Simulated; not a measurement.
# NaGe+ (triplet): correlated methods under varied settings at distance Ge1–Na2 = 3.504 Å

Aim: run NaGe+ (triplet) at one geometry under a spread of methods and options, and see what each costs and gives.

Method: the settings change from run to run; program: unnamed code, Gaussian basis.

53 further runs of the same task are left out: 29 for a known fault of the program, 18 that didn't finish, 6 set aside as unsound or not needed.

## (1) What is computed

The geometry derives from a PBE0/def2-TZVP stationary point (not a proven minimum). One bond is set to the value named and the two fragments are kept rigid. No spin-orbit coupling is included. The filled d shell of Ge may be among the frozen orbitals whatever the setting's name suggests; the logs give the count.

2 atoms, charge 1, spin multiplicity 3.

Atoms are counted from 1 here; the program's logs count them from 0.

No contacts short enough for the rule that draws bonds.

## (2) CCSD(T) on UHF/aug-cc-pVDZ

in.yaml

```yaml
crystal:
  periodic: [false, false, false]
  atoms:
    - {symbol: Ge, position_ang: [0.000000, 0.000000, 0.000000]}
    - {symbol: Na, position_ang: [0.000000, 0.000000, 3.504000]}
basis:
  gaussian: {orbitals: aug-cc-pVDZ}
total_charge: 1
magnetization: {spin_polarized: true, initial_magnetization: 2}
correlation: {method: ccsd_t, electrons: valence}
```

The run is started by

```sh
> dft run in.yaml --threads 1 --pin off --events-out ev --progress --plain --max-ram 2393MiB
```

The log of the run:

```text
Functional definition: HF
  name "HF"
  cite "Fock, Z. Phys. 61, 126 (1930) doi:10.1007/BF01340294"
  parent pbe
  exchange = exact_x
  correlation = 0
663 factors; integrals over basis functions are off by at most 5.5e-4 eV
mean field evaluation 1: about -60870.9923 eV, gradient 6.2e0 eV
mean field evaluation 2: about -60870.9947 eV, gradient 6.2e0 eV
mean field evaluation 4: about -60871.3269 eV, gradient 5.7e-1 eV
mean field evaluation 8: about -60871.3330 eV, gradient 3.9e-4 eV
mean field evaluation 16: about -60858.6147 eV, gradient 1.4e1 eV
mean field evaluation 32: about -60871.3330 eV, gradient 1.2e-2 eV
mean field evaluation 64: about -60864.8647 eV, gradient 1.7e-6 eV
mean field evaluation 96: about -60871.3323 eV, gradient 2.0e-1 eV
mean field evaluation 128: about -60861.1729 eV, gradient 2.6e-1 eV
mean field evaluation 160: about -60867.8815 eV, gradient 1.0e0 eV
mean field evaluation 192: about -60870.7380 eV, gradient 3.7e-2 eV
mean field evaluation 224: about -60867.3456 eV, gradient 2.5e0 eV
mean field evaluation 256: about -60864.3154 eV, gradient 6.5e0 eV
mean field evaluation 288: about -60865.7233 eV, gradient 9.0e0 eV
mean field -60871.33302214 eV, -2236.9802284921 hartree, gradient 3.0e-6 eV, S^2 2.010803; 14 other end points of the search recorded, 0 dependent functions left out
determinant -60871.33302214 eV, -2236.9802284921 hartree, with singles and doubles -60873.40262721 eV, -2237.0562850756 hartree
determinant -60870.73813834 eV, -2236.9583669159 hartree, with singles and doubles -60872.83497614 eV, -2237.0354242836 hartree
determinant -60867.94138379 eV, -2236.8555880816 hartree, with singles and doubles -60869.82125782 eV, -2236.9246721780 hartree
determinant -60864.86466417 eV, -2236.7425207210 hartree, with singles and doubles -60867.85105491 eV, -2236.8522685566 hartree
10 core orbitals not correlated: weight in the atoms' cores, before any rotation towards them, 1.000 or more for the frozen orbitals, at most 0.000 for the correlated occupied ones
reference -60871.33302214 eV, -2236.9802284921 hartree; 12, 10 occupied and 41, 43 virtual orbitals, 663 factors
second order -1.63336910 eV of doubles, -0.00000000 eV of singles
cycle   1  -2.06483767 eV  change   -9.4e-2 eV  update   1.2e-2
cycle   2  -2.06974710 eV  change   -4.9e-3 eV  update   4.0e-3
cycle   3  -2.07060223 eV  change   -8.6e-4 eV  update   1.4e-3
cycle   4  -2.07113228 eV  change   -5.3e-4 eV  update   3.9e-4
cycle   5  -2.07122928 eV  change   -9.7e-5 eV  update   1.0e-4
cycle   6  -2.07126013 eV  change   -3.1e-5 eV  update   3.4e-5
cycle   7  -2.07127579 eV  change   -1.6e-5 eV  update   1.0e-5
perturbative correction -0.05449503 eV, -0.0020026555 hartree
Total energy: -60873.45879296 eV, -2237.0583491289 hartree
```

Run time: 11 s. Hardware: 1 thread of Arm Neoverse V1, shared host.

From the report: ⟨S²⟩ of the determinant 2.011 (pure triplet: 2.00); correlation -2.1258 eV; T1 0.005; largest double amplitude 0.08.

## (3) CCSD on UHF/STO-3G

in.yaml

```yaml
crystal:
  periodic: [false, false, false]
  atoms:
    - {symbol: Ge, position_ang: [0.000000, 0.000000, 0.000000]}
    - {symbol: Na, position_ang: [0.000000, 0.000000, 3.504000]}
basis:
  gaussian: {orbitals: STO-3G, fitting: {mean_field: def2-universal-jkfit}, point_charges: [{charge: -1.00, position_ang: [3.306, 0.396, 0.245]}]}
total_charge: 1
magnetization: {spin_polarized: true, initial_magnetization: 2}
hamiltonian: {pseudopotentials: {relativity: scalar}}
correlation: {method: ccsd, electrons: outside_noble_gas}
```

Same command.

The log of the run:

```text
Functional definition: HF
  name "HF"
  cite "Fock, Z. Phys. 61, 126 (1930) doi:10.1007/BF01340294"
  parent pbe
  exchange = exact_x
  correlation = 0
378 factors; integrals over basis functions are off by at most 1.6e-2 eV
mean field evaluation 1: about -60641.2749 eV, gradient 6.1e0 eV
mean field evaluation 2: about -60641.4609 eV, gradient 1.5e0 eV
mean field evaluation 4: about -60641.4831 eV, gradient 1.4e-1 eV
mean field evaluation 8: about -60641.4610 eV, gradient 1.5e0 eV
mean field evaluation 16: about -60641.4831 eV, gradient 2.6e-1 eV
mean field evaluation 32: about -60640.8442 eV, gradient 8.1e-1 eV
mean field evaluation 64: about -60640.6135 eV, gradient 1.2e-1 eV
mean field -60641.48388947 eV, -2228.5334286640 hartree, gradient 1.8e-6 eV, S^2 2.002906; 10 other end points of the search recorded, 0 dependent functions left out
determinant -60641.48388947 eV, -2228.5334286640 hartree, with singles and doubles -60641.81139968 eV, -2228.5454644423 hartree
determinant -60641.08153947 eV, -2228.5186425741 hartree, with singles and doubles -60641.43109574 eV, -2228.5314885303 hartree
determinant -60640.61280400 eV, -2228.5014168635 hartree, with singles and doubles -60640.96198359 eV, -2228.5142489767 hartree
determinant -60641.48388947 eV, -2228.5334286640 hartree, with singles and doubles -60641.81216147 eV, -2228.5454924372 hartree
determinant -60641.08153947 eV, -2228.5186425741 hartree, with singles and doubles -60641.43127457 eV, -2228.5314951019 hartree
19 core orbitals not correlated, not the lowest: weight in the atoms' cores, before any rotation towards them, 0.999 or more for the frozen orbitals, at most 0.001 for the correlated occupied ones
reference -60641.48388947 eV, -2228.5334286640 hartree; 3, 1 occupied and 5, 7 virtual orbitals, 378 factors
second order -0.18821389 eV of doubles, -0.00000000 eV of singles
cycle   1  -0.32827120 eV  change    7.9e-7 eV  update   2.7e-6
Total energy: -60641.81216067 eV, -2228.5454924081 hartree
Relativity: scalar
```

Wall time 0.84 s (1 thread of Arm Neoverse V1, shared host).

From the report: ⟨S²⟩ of the determinant 2.003 (pure triplet: 2.00); correlation -0.3283 eV; T1 0.008; largest double amplitude 0.12.

## (4) CASSCF(10,7)/STO-3G

in.yaml

```yaml
crystal:
  periodic: [false, false, false]
  atoms:
    - {symbol: Ge, position_ang: [0.000000, 0.000000, 0.000000]}
    - {symbol: Na, position_ang: [0.000000, 0.000000, 3.504000]}
basis:
  gaussian: {orbitals: STO-3G, point_charges: [{charge: 1.00, position_ang: [3.668, 0.587, 0.539]}]}
total_charge: 1
magnetization: {spin_polarized: false, initial_magnetization: 2}
correlation: {active_space: {window: {electrons: 10, orbitals: 7}}}
scf: {lower_state_search: light}
output: {forces: true}
```

Same command.

The log of the run:

```text
Functional definition: HF
  name "HF"
  cite "Fock, Z. Phys. 61, 126 (1930) doi:10.1007/BF01340294"
  parent pbe
  exchange = exact_x
  correlation = 0
252 factors; integrals over basis functions are off by at most 5.5e-5 eV
mean field evaluation 1: about -60173.1371 eV, gradient 8.5e0 eV
mean field evaluation 2: about -60173.1378 eV, gradient 8.5e0 eV
mean field evaluation 4: about -60173.3519 eV, gradient 3.5e-1 eV
mean field evaluation 8: about -60173.3542 eV, gradient 1.1e-4 eV
mean field evaluation 16: about -60173.3537 eV, gradient 1.3e-1 eV
mean field evaluation 32: about -60173.1309 eV, gradient 1.6e-1 eV
mean field -60173.35424815 eV, -2211.3299816550 hartree, gradient 1.0e-6 eV, S^2 2.000000; 9 other end points of the search recorded, 0 dependent functions left out
reference -60173.35424815 eV, -2211.3299816550 hartree; 22, 20 occupied and 5, 7 virtual orbitals, 252 factors
state -60173.69884469 eV, -2211.3426453445 hartree
the orbitals are reached from a further start. From the first start the search ends at -60173.69782029 eV, -2211.3426076985 hartree
the calculation of the forces begins
Total energy: -60173.69884469 eV, -2211.3426453445 hartree
Atom 0 at     0.000000     0.000000     0.000000 Å, force     0.076258     0.012204     0.624501 eV/Å
Atom 1 at     0.000000     0.000000     3.504000 Å, force    -0.437008    -0.069936    -0.260043 eV/Å
Dipole moment:    -0.109322    -0.017495     2.378193 e Å
```

Wall time 1.7 s (1 thread of Arm Neoverse V1, shared host).

From the report: 441 determinants; active occupations 2.00, 2.00, 2.00, 1.97, 1.00, 1.00, 0.03.

## (5) MP2 on UHF/cc-pVDZ

in.yaml

```yaml
crystal:
  periodic: [false, false, false]
  atoms:
    - {symbol: Ge, position_ang: [0.000000, 0.000000, 0.000000]}
    - {symbol: Na, position_ang: [0.000000, 0.000000, 3.504000]}
basis:
  gaussian: {orbitals: cc-pVDZ}
total_charge: 1
magnetization: {spin_polarized: true, initial_magnetization: 2}
correlation: {method: mp2, electrons: valence}
output: {forces: true}
```

The command is unchanged.

The log of the run:

```text
Functional definition: HF
  name "HF"
  cite "Fock, Z. Phys. 61, 126 (1930) doi:10.1007/BF01340294"
  parent pbe
  exchange = exact_x
  correlation = 0
496 factors; integrals over basis functions are off by at most 4.9e-4 eV
mean field evaluation 1: about -60871.0013 eV, gradient 5.7e0 eV
mean field evaluation 2: about -60871.0046 eV, gradient 5.7e0 eV
mean field evaluation 4: about -60871.2918 eV, gradient 5.3e-1 eV
mean field evaluation 8: about -60871.2975 eV, gradient 4.8e-4 eV
mean field evaluation 16: about -60871.2975 eV, gradient 1.6e-4 eV
mean field evaluation 32: about -60871.2899 eV, gradient 2.3e-1 eV
mean field -60871.29747230 eV, -2236.9789220596 hartree, gradient 1.2e-6 eV, S^2 2.009550; 9 other end points of the search recorded, 0 dependent functions left out
10 core orbitals not correlated: weight in the atoms' cores, before any rotation towards them, 1.000 or more for the frozen orbitals, at most 0.000 for the correlated occupied ones
reference -60871.29747230 eV, -2236.9789220596 hartree; 12, 10 occupied and 23, 25 virtual orbitals, 496 factors
second order -1.54276280 eV of doubles, -0.00000000 eV of singles
the calculation of the forces begins
mean field evaluation 64: about -60871.2975 eV, gradient 1.2e-6 eV
Total energy: -60872.84023510 eV, -2237.0356175467 hartree
Atom 0 at     0.000000     0.000000     0.000000 Å, force    -0.000000     0.000000     0.144682 eV/Å
Atom 1 at     0.000000     0.000000     3.504000 Å, force     0.000000    -0.000000    -0.144682 eV/Å
Dipole moment:     0.000000     0.000000     2.078981 e Å
```

Wall time 2.2 s (1 thread of Arm Neoverse V1, shared host).

From the report: ⟨S²⟩ of the determinant 2.010 (pure triplet: 2.00).

## (6) CASSCF(4,7)/def2-SVP

in.yaml

```yaml
crystal:
  periodic: [false, false, false]
  atoms:
    - {symbol: Ge, position_ang: [0.000000, 0.000000, 0.000000]}
    - {symbol: Na, position_ang: [0.000000, 0.000000, 3.504000]}
basis:
  gaussian: {orbitals: def2-SVP, fitting: {mean_field: def2-universal-jkfit}}
total_charge: 1
magnetization: {spin_polarized: false, initial_magnetization: 2}
correlation: {active_space: {window: {electrons: 4, orbitals: 7}}}
```

Same command.

The log of the run:

```text
Functional definition: HF
  name "HF"
  cite "Fock, Z. Phys. 61, 126 (1930) doi:10.1007/BF01340294"
  parent pbe
  exchange = exact_x
  correlation = 0
378 factors; integrals over basis functions are off by at most 2.4e-1 eV
mean field evaluation 1: about -60863.1048 eV, gradient 8.7e0 eV
mean field evaluation 2: about -60863.2294 eV, gradient 5.4e0 eV
mean field evaluation 4: about -60863.2592 eV, gradient 9.0e-2 eV
mean field evaluation 8: about -60863.2580 eV, gradient 5.1e-1 eV
mean field evaluation 16: about -60862.7250 eV, gradient 3.8e-1 eV
mean field evaluation 32: about -60862.6726 eV, gradient 3.9e-1 eV
mean field -60863.25944083 eV, -2236.6835298514 hartree, gradient 1.8e-6 eV, S^2 2.000000; 9 other end points of the search recorded, 0 dependent functions left out
reference -60863.25944083 eV, -2236.6835298514 hartree; 22, 20 occupied and 25, 27 virtual orbitals, 378 factors
state -60864.27407706 eV, -2236.7208170453 hartree
Total energy: -60864.27407706 eV, -2236.7208170453 hartree
```

Run time: 7.5 s. Hardware: 1 thread of Arm Neoverse V1, shared host.

From the report: 441 determinants; active occupations 1.94, 1.00, 0.99, 0.04, 0.01, 0.01, 0.01.

[end of part 1 of 2]
